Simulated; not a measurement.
Run this with the program, Python API and show what comes out.

`fatbands_thsi2.py`
```python
# -*- coding: utf-8 -*-
"""Orbital character of the bands of ThSi2."""

from pathlib import Path

import dft as az
import pandas as pd
from pymatgen.core import Lattice, Structure
from pymatgen.io.ase import AseAtomsAdaptor

pmg_structure = Structure(
    Lattice([[3.985, 0.0, 0.0], [-1.9925, 3.451111, 0.0], [0.0, 0.0, 4.22]]),
    ["Th", "Si", "Si"],
    [
        [0.0, 0.0, 0.0],
        [1 / 3, 2 / 3, 0.5],
        [2 / 3, 1 / 3, 0.5],
    ],
)
thsi2 = az.Crystal.from_ase(AseAtomsAdaptor.get_atoms(pmg_structure))

points = {"G": (0.0, 0.0, 0.0), "M": (0.5, 0.0, 0.0), "K": (0.33333, 0.33333, 0.0), "A": (0.0, 0.0, 0.5)}
job = (
    thsi2.calculation()
    .functional("PBEsol")
    .accuracy("medium")
    .kpoints(4, 4, 3, shift=0.5)
    .occupations(az.OccupationsMethod.GAUSSIAN, width=300 * az.meV)
    .initial_density(normalization="atom")
    .scf(max_iterations=200)
    .band_structure(list(points.values()), intervals=1)
    .fat_bands()
)
session = job.session()
planned = session.plan(threads=1)
done = planned.execute()
data = done.report
file = Path(done.write_results("results")) / "fatbands.tsv"
names = file.read_text().splitlines()[0].lstrip("# ").split("\t")
table = pd.read_csv(file, sep="\t", comment="#", names=names)
near = table[table.e_minus_ef.abs() < 4]
for ik, label in enumerate(points):
    print(label)
    for _, row in near[near.ik == ik].iterrows():
        main = row[names[4:]].astype(float).nlargest(2)
        print(f"   band {int(row.band):3d} {row.e_minus_ef:7.3f} eV  " + ", ".join(f"{k} {v:.2f}" for k, v in main.items()))
```

Output of `python fatbands_thsi2.py`:
```text
DeckWarning: basis.ecutwfc = 420 eV, auto-derived from the records' recommended cutoffs: set by Th (normal level)
DeckWarning: crystal.symmetry: narrowed to the stabiliser of the k-point mesh — unitary ops 24 → 8; excluded 16 operations that carry a point of the 4×4×3 mesh (shift [0.5, 0.5, 0.5]) off the mesh [...]
G
   band   5  -3.530 eV  si1_l1_3P 0.37, si2_l1_3P 0.37
   band   6  -3.530 eV  si1_l1_3P 0.37, si2_l1_3P 0.37
   band   7  -2.465 eV  th0_l2_6D 0.81, th0_l0_7S 0.13
   band   8  -2.338 eV  si1_l1_3P 0.39, si2_l1_3P 0.39
   band   9  -1.517 eV  th0_l3_5F 0.32, si1_l0_3S 0.32
   band  10   0.295 eV  th0_l3_5F 0.46, si1_l1_3P 0.24
   band  11   0.299 eV  th0_l3_5F 0.46, si1_l1_3P 0.24
   band  12   1.691 eV  th0_l3_5F 0.91, th0_l0_6S 0.00
   band  13   1.693 eV  th0_l3_5F 0.91, si1_l1_3P 0.00
M
   band   6  -3.749 eV  si1_l1_3P 0.44, si2_l1_3P 0.44
   band   7  -3.587 eV  th0_l2_6D 0.48, si1_l1_3P 0.26
   band   8  -3.122 eV  th0_l2_6D 0.68, si1_l1_3P 0.07
   band   9  -0.554 eV  th0_l3_5F 0.39, si1_l1_3P 0.29
   band  10   1.185 eV  th0_l2_6D 0.90, th0_l0_6S 0.00
   band  11   1.350 eV  th0_l3_5F 0.78, si1_l0_3S 0.01
   band  12   1.865 eV  th0_l3_5F 0.96, th0_l1_6P 0.00
   band  13   2.115 eV  th0_l2_6D 0.33, th0_l0_7S 0.22
K
   band   7  -2.737 eV  th0_l2_6D 0.45, si1_l1_3P 0.25
   band   8  -2.731 eV  th0_l2_6D 0.45, si1_l1_3P 0.25
   band   9  -0.037 eV  th0_l2_6D 0.51, th0_l3_5F 0.29
   band  10  -0.035 eV  th0_l2_6D 0.51, th0_l3_5F 0.29
   band  11   0.676 eV  th0_l2_6D 0.47, th0_l3_5F 0.39
   band  12   2.599 eV  th0_l3_5F 0.89, th0_l2_6D 0.10
   band  13   2.599 eV  th0_l3_5F 0.89, th0_l2_6D 0.10
A
   band   6  -2.964 eV  si1_l1_3P 0.43, si2_l1_3P 0.43
   band   7  -2.961 eV  si1_l1_3P 0.43, si2_l1_3P 0.43
   band   8  -1.284 eV  th0_l2_6D 0.57, si1_l1_3P 0.20
   band   9  -1.281 eV  th0_l2_6D 0.57, si1_l1_3P 0.20
   band  10   0.131 eV  si1_l0_3S 0.49, si2_l0_3S 0.49
   band  11   0.164 eV  th0_l2_6D 0.94, th0_l0_6S 0.00
   band  12   0.174 eV  th0_l2_6D 0.94, si1_l1_3P 0.00
   band  13   0.240 eV  th0_l3_5F 0.65, si1_l1_3P 0.17
```
(Warnings from the package without file and line, shortened.)

Notes:
- The settings weren't tested for convergence.
- For a metal this mesh is far too coarse, so the numbers only illustrate the procedure.
- The starting cell is as deposited in a crystallographic database; the results hold for this polymorph, which needn't be the stable one.
- Levels are Kohn-Sham eigenvalues on this mesh, without spin-orbit coupling.
- Energies are less the Fermi level and bands count from 0. Only the largest channels are printed, equivalent atoms hold more, and in degenerate sets the split between sites is arbitrary; shells that the potentials lack have no channel.
- It ran for 1.9 s on 1 thread of Arm Neoverse V2 (shared host), peak memory 0.38 GiB.
